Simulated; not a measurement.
**ZrS2: a frozen normal mode**

This session takes ZrS2 and sets out to freeze in mode 8 at growing amplitude.

Method: DFT PBE+D3(BJ), scalar-relativistic, plane waves, PAW.

1 further run of the same task is left out (set aside as unsound or not needed). Runs told in other sessions of the task aren't counted.

## (1) The starting structure

The structure is trigonal, space group P-3m1 (No. 164). Conventional cell: a = 3.630 Å, b = 3.630 Å, c = 5.850 Å, α = 90.00°, β = 90.00°, γ = 120.00°. Zr (site symmetry -3m) has 6 S at 2.55 Å in its first shell of neighbours. S (site symmetry 3m) is surrounded by 3 Zr at 2.55 Å.

Coordinates:

```xyz
3
Lattice="3.6300 0.0000 0.0000 -1.8150 3.1437 0.0000 0.0000 0.0000 5.8500" Properties=species:S:1:pos:R:3 pbc="T T T"
Zr    0.0000    0.0000    0.0000
S     0.0000    2.0958    1.4578
S     1.8150    1.0479    4.3922
```

The cell is taken as given, not relaxed at this level.

## (2) The reference cell

Reference values: F = -5993.6640 eV; pressure 0.27 GPa; largest force 0.109 eV/Å; gap on the mesh 0.80 eV. It was computed beforehand with the settings of the runs below.

## (3) Next: a frozen normal mode

Mode 8 of the phonon run on this cell, counted from the lowest, is frozen in: each atom moves by x times its row below, so x is the largest displacement.

```
atom     ux     uy      uz
 Zr1  0.000  0.000   0.000
  S2  0.000  0.000   1.000
  S3  0.000  0.000  -1.000
```

## (4) x = -0.120 Å

File input.yaml:

```yaml
crystal:
  lattice:
    - [3.6299990406, 0.0, 0.0]
    - [-1.8149995203, 3.1436713848, 0.0]
    - [0.0, 0.0, 5.85]
  atoms:
    - { symbol: Zr, position: [0.0, 0.0, 0.0] }
    - { symbol: S, position: [0.3333333333, 0.6666666667, 0.2286871795] }
    - { symbol: S, position: [0.6666666667, 0.3333333333, 0.7713128205] }
basis:
  ecutwfc: 420
kpoints:
  mp_grid: { grid: [12, 12, 6] }
hamiltonian:
  xc: pbe
  dispersion: d3bj
scf:
  occupations: { method: gaussian, width: 0.05 }
output:
  forces: true
  stress: true
  eigenvalues: true
```

The run is started by

```bash
> dft run input.yaml --threads 2 --pin off --max-ram 5120MiB --backend cpu --events-out ev --progress --plain --runs-dir out
```

Log, cut to the lines that bear on the results:

```text
Warning: RAYON_NUM_THREADS=2 ignored (pool sized by the plan → 2); use --threads N
[...]
Pseudopotentials: kind: paw
Pseudopotential: Zr, paw, valence charge 12, recommended cutoff 420 eV (normal), Zr.paw
Pseudopotential: S, paw, valence charge 6, recommended cutoff 420 eV (normal), S.paw
Functional definition: PBE
[...]
Crystal: 3 atoms, lattice volume = 66.757 Å³
Basis set: ecut = 420 eV, 1303 PW (Γ), exchange–correlation on 50×50×80 points (8 copies of the dense FFT grid, shifted against one another)
Bands: 16, of which v1, the nominal top of the filled ones, is band 12 counted from 1 (11 counted from 0)
Symmetry: 12 space group operations
Space group: P-3m1 (ITA 164), of the structure as read, at distance tolerance 4.1e-5 Å
[...]
SCF converged after 6 iterations
Free energy (F): -5993.458872 eV
[...]
E sigma→0 (E₀):  -5993.458872 eV
Fermi energy:    7.841909 eV
[...]
--- Forces (eV/Å), atoms counted from 1 ---
  atom   1  Zr    -0.00000000    -0.00000000     0.00000000
  atom   2  S      0.00000000    -0.00000000     1.62173426
  atom   3  S      0.00000000     0.00000000    -1.62173426
[...]
--- Stress (GPa, compression-positive) ---
        7.327329      -0.000000      -0.000000
        0.000000       7.327329       0.000000
       -0.000000       0.000000       8.686769
  P = ⅓ Tr σ = 7.7805 GPa (77.805 kbar)
--- Band table (eV; the first three rows and the last of 100) ---
  k-point 0: bands = ["-41.4532", "-19.5974", "-19.4177", "-19.4177", "-5.7380", "-3.9868", "2.7198", "3.9424", "3.9424", "7.1030", "7.1030", "7.1559", "8.7795", "8.7795", "10.0459", "12.8278"]
[...]
```

It took 1.4 s on 2 threads of Intel Xeon 6975P-C (Granite Rapids), shared host; peak memory 0.44 GiB.

## (5) A run with other settings

input.yaml: that of step 4 with these lines changed.

```diff
@@ -18,5 +18,7 @@
   occupations: { method: gaussian, width: 0.05 }
+  mixing: { algorithm: anderson, beta: 0.001, ndim: 1 }
+  max_iter: 75
 output:
   forces: true
+  eigenvalues: true
   stress: true
-  eigenvalues: true
```

The run is started by

```bash
> dft run input.yaml --threads 2 --pin off --max-ram 5120MiB --backend cpu --events-out ev --progress --plain --runs-dir out
```

Log, cut to the lines that bear on the results:

```text
Warning: RAYON_NUM_THREADS=2 ignored (pool sized by the plan → 2); use --threads N
[...]
[... 4 set-up lines as earlier in the session ...]
[...]
Crystal: 3 atoms, lattice volume = 66.757 Å³
[...]
  atom   3  S      0.00000000     0.00000000    -1.62174914
[...]
--- Stress (GPa, compression-positive) ---
        7.327593       0.000000      -0.000000
        0.000000       7.327593       0.000000
       -0.000000       0.000000       8.686762
  P = ⅓ Tr σ = 7.7806 GPa (77.806 kbar)
--- Band table (eV; the first three rows and the last of 100) ---
  k-point 0: bands = ["-41.4532", "-19.5974", "-19.4177", "-19.4177", "-5.7379", "-3.9867", "2.7198", "3.9425", "3.9425", "7.1030", "7.1030", "7.1559", "8.7795", "8.7795", "10.0459", "12.8278"]
[...]
```

Run time: 8.3 s. Hardware: 2 threads of Intel Xeon 6975P-C (Granite Rapids), shared host; peak memory 0.55 GiB.

## (6) A look at that input

The run converged and reported no error. That alone doesn't make the input a sound one.

Look at the input: scf.mixing.algorithm is anderson; scf.mixing.beta is 0.001; scf.mixing.ndim is 1. The risk: mixing too weak. The residual crept for many cycles and then fell at once, which so weak a step can't do by itself: the program changed its mixing. Several mixing settings were changed at once, so this run can't tell how much each is to blame.

To undo it: delete scf.mixing.algorithm, scf.mixing.beta and scf.mixing.ndim (the default then holds).

| run | ending | energy change | pressure (GPa) | gap (eV) | force (eV/Å) | cycles | time |
| --- | --- | --- | --- | --- | --- | --- | --- |
| step 4 | converged | 0 | 7.8 | 1.14 | 1.62 | 6 | 1.4 s |
| altered | converged | 0.0 meV/atom | 7.8 | 1.14 | 1.62 | 37 | 8.3 s |

With the changed mixing the energy agrees within 0.5 meV/atom. Cost: 37 SCF cycles against 6, 8.3 s against 1.4 s.

## (7) At x = 0.090 Å

input.yaml: that of step 4 with these lines changed.

```diff
@@ -7,4 +7,4 @@
     - { symbol: Zr, position: [0.0, 0.0, 0.0] }
-    - { symbol: S, position: [0.3333333333, 0.6666666667, 0.2286871795] }
-    - { symbol: S, position: [0.6666666667, 0.3333333333, 0.7713128205] }
+    - { symbol: S, position: [0.3333333333, 0.6666666667, 0.2645846154] }
+    - { symbol: S, position: [0.6666666667, 0.3333333333, 0.7354153846] }
 basis:
```

The run is started by

```bash
> dft run input.yaml --threads 2 --pin off --max-ram 5120MiB --backend cpu --events-out ev --progress --plain --runs-dir out
```

Log, cut to the lines that bear on the results:

```text
Warning: RAYON_NUM_THREADS=2 ignored (pool sized by the plan → 2); use --threads N
[...]
[... 4 set-up lines as earlier in the session ...]
[...]
Crystal: 3 atoms, lattice volume = 66.757 Å³
[...]
  atom   3  S      0.00000000     0.00000000     0.93220966
[...]
--- Stress (GPa, compression-positive) ---
       -3.312118       0.000000      -0.000000
       -0.000000      -3.312118      -0.000000
       -0.000000      -0.000000      -6.886877
  P = ⅓ Tr σ = -4.5037 GPa (-45.037 kbar)
--- Band table (eV; the first three rows and the last of 100) ---
  k-point 0: bands = ["-41.6727", "-19.7033", "-19.5617", "-19.5617", "-5.3133", "-3.8382", "2.8235", "4.9568", "4.9568", "7.4212", "7.4212", "7.5317", "9.0169", "9.0169", "9.3440", "11.8217"]
[...]
```

Run time: 1.8 s. Hardware: 2 threads of Intel Xeon 6975P-C (Granite Rapids), shared host; peak memory 0.44 GiB.

## (8) The same system, input altered

input.yaml: that of step 7 with these lines changed.

```diff
@@ -18,5 +18,7 @@
   occupations: { method: gaussian, width: 0.05 }
+  convergence: { dr2_threshold: 1.0e-14 }
+  max_iter: 80
 output:
   forces: true
+  eigenvalues: true
   stress: true
-  eigenvalues: true
```

The run is started by

```bash
> dft run input.yaml --threads 2 --pin off --max-ram 5120MiB --backend cpu --events-out ev --progress --plain --runs-dir out
```

Log, cut to the lines that bear on the results:

```text
Warning: RAYON_NUM_THREADS=2 ignored (pool sized by the plan → 2); use --threads N
[...]
[... 4 set-up lines as earlier in the session ...]
[...]
Crystal: 3 atoms, lattice volume = 66.757 Å³
[...]
  atom   3  S      0.00000000     0.00000000     0.93220043
[...]
--- Stress (GPa, compression-positive) ---
       -3.312005       0.000000      -0.000000
        0.000000      -3.312005      -0.000000
       -0.000000      -0.000000      -6.886870
  P = ⅓ Tr σ = -4.5036 GPa (-45.036 kbar)
--- Band table (eV; the first three rows and the last of 100) ---
  k-point 0: bands = ["-41.6726", "-19.7033", "-19.5617", "-19.5617", "-5.3132", "-3.8382", "2.8235", "4.9568", "4.9568", "7.4213", "7.4213", "7.5318", "9.0169", "9.0169", "9.3440", "11.8217"]
[...]
```

It took 2.2 s on 2 threads of Intel Xeon 6975P-C (Granite Rapids), shared host; peak memory 0.44 GiB.

## (9) Can this result be trusted?

This run ends as converged. That alone doesn't make the input a sound one.

In the input, scf.convergence.dr2_threshold is 1.0e-14. What could go wrong: threshold needlessly tight. Here it did no harm, as the sound run's energy shows (within 1 meV an atom).

The way back: delete scf.convergence.dr2_threshold (the default then holds).

| run | ending | energy change | pressure (GPa) | gap (eV) | force (eV/Å) | cycles | time |
| --- | --- | --- | --- | --- | --- | --- | --- |
| step 7 | converged | 0 | -4.5 | 0.51 | 0.93 | 7 | 1.8 s |
| altered | converged | 0.0 meV/atom | -4.5 | 0.51 | 0.93 | 11 | 2.2 s |

The changed convergence setting doesn't alter the result here (within 0.5 meV/atom). Cost: 11 SCF cycles against 7.

## (10) x = -0.060 Å

input.yaml: that of step 7 with these lines changed.

```diff
@@ -7,4 +7,4 @@
     - { symbol: Zr, position: [0.0, 0.0, 0.0] }
-    - { symbol: S, position: [0.3333333333, 0.6666666667, 0.2645846154] }
-    - { symbol: S, position: [0.6666666667, 0.3333333333, 0.7354153846] }
+    - { symbol: S, position: [0.3333333333, 0.6666666667, 0.2389435897] }
+    - { symbol: S, position: [0.6666666667, 0.3333333333, 0.7610564103] }
 basis:
```

The run is started by

```bash
> dft run input.yaml --threads 2 --pin off --max-ram 5120MiB --backend cpu --events-out ev --progress --plain --runs-dir out
```

Log, cut to the lines that bear on the results:

```text
[...]
SCF converged after 6 iterations
Free energy (F): -5993.606850 eV
[...]
E sigma→0 (E₀):  -5993.606850 eV
Fermi energy:    7.793320 eV
[...]
--- Forces (eV/Å), atoms counted from 1 ---
  atom   1  Zr     0.00000000     0.00000000     0.00000000
  atom   2  S     -0.00000000    -0.00000000     0.84957302
  atom   3  S      0.00000000     0.00000000    -0.84957302
[...]
--- Stress (GPa, compression-positive) ---
        3.640121       0.000000      -0.000000
       -0.000000       3.640121      -0.000000
       -0.000000      -0.000000       4.316352
  P = ⅓ Tr σ = 3.8655 GPa (38.655 kbar)
--- Band table (eV; the first three rows and the last of 100) ---
  k-point 0: bands = ["-41.5195", "-19.6327", "-19.4573", "-19.4573", "-5.5957", "-3.9668", "2.7532", "4.2450", "4.2450", "7.1750", "7.1750", "7.2587", "8.8517", "8.8517", "9.8308", "12.5246"]
[...]
```

It took 1.4 s on 2 threads of Intel Xeon 6975P-C (Granite Rapids), shared host; peak memory 0.44 GiB.

## (11) At x = 0.030 Å

input.yaml: that of step 10 with these lines changed.

```diff
@@ -7,4 +7,4 @@
     - { symbol: Zr, position: [0.0, 0.0, 0.0] }
-    - { symbol: S, position: [0.3333333333, 0.6666666667, 0.2389435897] }
-    - { symbol: S, position: [0.6666666667, 0.3333333333, 0.7610564103] }
+    - { symbol: S, position: [0.3333333333, 0.6666666667, 0.2543282051] }
+    - { symbol: S, position: [0.6666666667, 0.3333333333, 0.7456717949] }
 basis:
```

The run is started by

```bash
> dft run input.yaml --threads 2 --pin off --max-ram 5120MiB --backend cpu --events-out ev --progress --plain --runs-dir out
```

Log, cut to the lines that bear on the results:

```text
[...]
SCF converged after 6 iterations
Free energy (F): -5993.659861 eV
[...]
E sigma→0 (E₀):  -5993.659861 eV
Fermi energy:    7.772364 eV
[...]
--- Forces (eV/Å), atoms counted from 1 ---
  atom   1  Zr     0.00000000    -0.00000000     0.00000000
  atom   2  S     -0.00000000    -0.00000000    -0.24741448
  atom   3  S     -0.00000000     0.00000000     0.24741448
[...]
--- Stress (GPa, compression-positive) ---
       -0.897752       0.000000      -0.000000
       -0.000000      -0.897752      -0.000000
       -0.000000      -0.000000      -2.409676
  P = ⅓ Tr σ = -1.4017 GPa (-14.017 kbar)
--- Band table (eV; the first three rows and the last of 100) ---
  k-point 0: bands = ["-41.6144", "-19.6783", "-19.5201", "-19.5201", "-5.4129", "-3.9028", "2.7982", "4.6806", "4.6806", "7.3129", "7.3129", "7.4195", "8.9539", "8.9539", "9.5301", "12.0937"]
[...]
```

Run time: 1.4 s. Hardware: 2 threads of Intel Xeon 6975P-C (Granite Rapids), shared host; peak memory 0.44 GiB.

## (12) Changed: occupations.method fermi_dirac, occupations.width 0.005

input.yaml: that of step 11 with these lines changed.

```diff
@@ -17,6 +17,6 @@
 scf:
-  occupations: { method: gaussian, width: 0.05 }
+  occupations: { method: fermi_dirac, width: 0.005 }
 output:
   forces: true
+  eigenvalues: true
   stress: true
-  eigenvalues: true
```

The run is started by

```bash
> dft run input.yaml --threads 2 --pin off --max-ram 5120MiB --backend cpu --events-out ev --progress --plain --runs-dir out
```

Log, cut to the lines that bear on the results:

```text
Warning: RAYON_NUM_THREADS=2 ignored (pool sized by the plan → 2); use --threads N
[...]
[... 4 set-up lines as earlier in the session ...]
[...]
Crystal: 3 atoms, lattice volume = 66.757 Å³
[...]
  atom   3  S      0.00000000     0.00000000     0.24742006
[...]
--- Stress (GPa, compression-positive) ---
       -0.897863       0.000000      -0.000000
        0.000000      -0.897863      -0.000000
       -0.000000      -0.000000      -2.409702
  P = ⅓ Tr σ = -1.4018 GPa (-14.018 kbar)
--- Band table (eV; the first three rows and the last of 100) ---
  k-point 0: bands = ["-41.6144", "-19.6783", "-19.5201", "-19.5201", "-5.4129", "-3.9028", "2.7982", "4.6805", "4.6805", "7.3129", "7.3129", "7.4195", "8.9539", "8.9539", "9.5301", "12.0937"]
[...]
```

Wall time 1.4 s (2 threads of Intel Xeon 6975P-C (Granite Rapids), shared host); peak memory 0.44 GiB.

| run | ending | energy change | pressure (GPa) | gap (eV) | force (eV/Å) | cycles | time |
| --- | --- | --- | --- | --- | --- | --- | --- |
| step 11 | converged | 0 | -1.4 | 0.71 | 0.25 | 6 | 1.4 s |
| variant | converged | 0.0 meV/atom (σ→0) | -1.4 | 0.71 | 0.25 | 6 | 1.4 s |

The changed input (smearing) leaves the energy the same to the digits printed.

## (13) At x = 0.120 Å

File input.yaml:

```yaml
crystal:
  lattice:
    - [3.6299990406, 0.0, 0.0]
    - [-1.8149995203, 3.1436713848, 0.0]
    - [0.0, 0.0, 5.85]
  atoms:
    - { symbol: Zr, position: [0.0, 0.0, 0.0] }
    - { symbol: S, position: [0.3333333333, 0.6666666667, 0.2697128205] }
    - { symbol: S, position: [0.6666666667, 0.3333333333, 0.7302871795] }
basis:
  ecutwfc: 420
kpoints:
  mp_grid: { grid: [12, 12, 6] }
hamiltonian:
  xc: pbe
  dispersion: d3bj
scf:
  occupations: { method: gaussian, width: 0.05 }
output:
  forces: true
  stress: true
  eigenvalues: true
  write_density: true
  write_potential: true
  elf: true
  volumetric_format: npy
```

The run is started by

```bash
> dft run input.yaml --threads 2 --pin off --max-ram 5120MiB --backend cpu --events-out ev --progress --plain --runs-dir out
```

Log, cut to the lines that bear on the results:

```text
Warning: RAYON_NUM_THREADS=2 ignored (pool sized by the plan → 2); use --threads N
[...]
[... 4 set-up lines as earlier in the session ...]
[...]
Crystal: 3 atoms, lattice volume = 66.757 Å³
[...]
  atom   3  S      0.00000000     0.00000000     1.25920244
[...]
--- Stress (GPa, compression-positive) ---
       -4.349937       0.000000      -0.000000
        0.000000      -4.349937      -0.000000
       -0.000000      -0.000000      -9.089956
  P = ⅓ Tr σ = -5.9299 GPa (-59.299 kbar)
--- Band table (eV; the first three rows and the last of 100) ---
  k-point 0: bands = ["-41.6995", "-19.7140", "-19.5816", "-19.5816", "-5.2709", "-3.7995", "2.8347", "5.0901", "5.0901", "7.4795", "7.4795", "7.5891", "9.0467", "9.0467", "9.2551", "11.6902"]
[...]
```

It took 1.9 s on 2 threads of Intel Xeon 6975P-C (Granite Rapids), shared host; peak memory 0.44 GiB.

Density in a lattice plane of the grid's cell (edges 3.63 and 5.85 Å, at 0.000 of the third edge), which holds Zr.

Ten even steps from ' ' (0.01 e/Å³) to '@' (3.91 e/Å³):
```
@@@@##--..          ..--##@@
%%**==..              ..==**
::::..                  ..::
                            
              ..            
                            
                            
                            
                            
                            
                            
                            
                            
                            
              ..            
                            
::::..                  ..::
%%**==..              ..==**
@@@@##--..          ..--##@@
**@@%%==..          ..==%%@@
```
Columns run along the first of these edges and rows up along the second, over one cell in 14 and 20 even steps from the bottom left corner. Atoms in the plane (fractional): Zr at (0.00, 0.00).

ELF in the same plane.

Values, 12 rows by 8 columns:
```
0.72 0.78 0.29 0.23 0.43 0.23 0.29 0.78
0.34 0.19 0.22 0.64 0.73 0.64 0.22 0.19
0.04 0.12 0.51 0.77 0.79 0.77 0.51 0.12
0.04 0.12 0.47 0.73 0.77 0.73 0.47 0.12
0.02 0.04 0.17 0.36 0.44 0.36 0.17 0.04
0.01 0.01 0.03 0.05 0.06 0.05 0.03 0.01
0.02 0.04 0.17 0.36 0.44 0.36 0.17 0.04
0.04 0.12 0.47 0.73 0.77 0.73 0.47 0.12
0.04 0.12 0.51 0.77 0.79 0.77 0.51 0.12
0.34 0.19 0.22 0.64 0.73 0.64 0.22 0.19
0.72 0.78 0.29 0.23 0.43 0.23 0.29 0.78
0.00 0.69 0.49 0.09 0.19 0.09 0.49 0.69
```
Columns run along the first of these edges and rows up along the second, over one cell in 8 and 12 even steps from the bottom left corner. Atoms in the plane (fractional): Zr at (0.00, 0.00).

Both are smooth fields of the valence electrons: close to the nuclei they are not physical.

The highest ELF values outside the cores: 0.91 beside S, off the lines to its neighbours, 0.8 Å from S.

## (14) Changed: mp_grid.grid [18, 18, 9]

input.yaml: that of step 13 with these lines changed.

```diff
@@ -12,3 +12,3 @@
 kpoints:
-  mp_grid: { grid: [12, 12, 6] }
+  mp_grid: { grid: [18, 18, 9] }
 hamiltonian:
@@ -20,7 +20,3 @@
   forces: true
+  eigenvalues: true
   stress: true
-  eigenvalues: true
-  write_density: true
-  write_potential: true
-  elf: true
-  volumetric_format: npy
```

The run is started by

```bash
> dft run input.yaml --threads 2 --pin off --max-ram 5120MiB --backend cpu --events-out ev --progress --plain --runs-dir out
```

Log, cut to the lines that bear on the results:

```text
Warning: RAYON_NUM_THREADS=2 ignored (pool sized by the plan → 2); use --threads N
[...]
[... 4 set-up lines as earlier in the session ...]
[...]
Crystal: 3 atoms, lattice volume = 66.757 Å³
[...]
  atom   3  S      0.00000000     0.00000000     1.25881986
[...]
--- Stress (GPa, compression-positive) ---
       -4.354413       0.000000       0.000000
        0.000000      -4.354413      -0.000000
       -0.000000      -0.000000      -9.087178
  P = ⅓ Tr σ = -5.9320 GPa (-59.320 kbar)
--- Band table (eV; the first three rows and the last of 293) ---
  k-point 0: bands = ["-41.6993", "-19.7137", "-19.5814", "-19.5814", "-5.2710", "-3.7996", "2.8347", "5.0901", "5.0901", "7.4793", "7.4793", "7.5890", "9.0468", "9.0468", "9.2552", "11.6902"]
[...]
```

Wall time 4 s (2 threads of Intel Xeon 6975P-C (Granite Rapids), shared host); peak memory 0.58 GiB.

| run | ending | energy change | pressure (GPa) | gap (eV) | force (eV/Å) | cycles | time |
| --- | --- | --- | --- | --- | --- | --- | --- |
| step 13 | converged | 0 | -5.9 | 0.41 | 1.26 | 7 | 1.9 s |
| variant | converged | 0.0 meV/atom | -5.9 | 0.42 | 1.26 | 7 | 4 s |

Changing the k-point mesh hardly moves the energy: 0.0 meV/atom.

## (15) At x = -0.090 Å

File input.yaml:

```yaml
crystal:
  lattice:
    - [3.6299990406, 0.0, 0.0]
    - [-1.8149995203, 3.1436713848, 0.0]
    - [0.0, 0.0, 5.85]
  atoms:
    - { symbol: Zr, position: [0.0, 0.0, 0.0] }
    - { symbol: S, position: [0.3333333333, 0.6666666667, 0.2338153846] }
    - { symbol: S, position: [0.6666666667, 0.3333333333, 0.7661846154] }
basis:
  ecutwfc: 420
kpoints:
  mp_grid: { grid: [12, 12, 6] }
hamiltonian:
  xc: pbe
  dispersion: d3bj
scf:
  occupations: { method: gaussian, width: 0.05 }
output:
  forces: true
  stress: true
  eigenvalues: true
```

The run is started by

```bash
> dft run input.yaml --threads 2 --pin off --max-ram 5120MiB --backend cpu --events-out ev --progress --plain --runs-dir out
```

Log, cut to the lines that bear on the results:

```text
Warning: RAYON_NUM_THREADS=2 ignored (pool sized by the plan → 2); use --threads N
[...]
[... 4 set-up lines as earlier in the session ...]
[...]
Crystal: 3 atoms, lattice volume = 66.757 Å³
[...]
  atom   3  S     -0.00000000     0.00000000    -1.23190700
[...]
--- Stress (GPa, compression-positive) ---
        5.414766       0.000000      -0.000000
        0.000000       5.414766      -0.000000
       -0.000000      -0.000000       6.519442
  P = ⅓ Tr σ = 5.7830 GPa (57.830 kbar)
--- Band table (eV; the first three rows and the last of 100) ---
  k-point 0: bands = ["-41.4866", "-19.6155", "-19.4371", "-19.4371", "-5.6649", "-3.9791", "2.7367", "4.0949", "4.0949", "7.1368", "7.1368", "7.2070", "8.8159", "8.8159", "9.9369", "12.6746"]
[...]
```

It took 1.3 s on 2 threads of Intel Xeon 6975P-C (Granite Rapids), shared host; peak memory 0.44 GiB.

(Continued in part 2 of 2.)
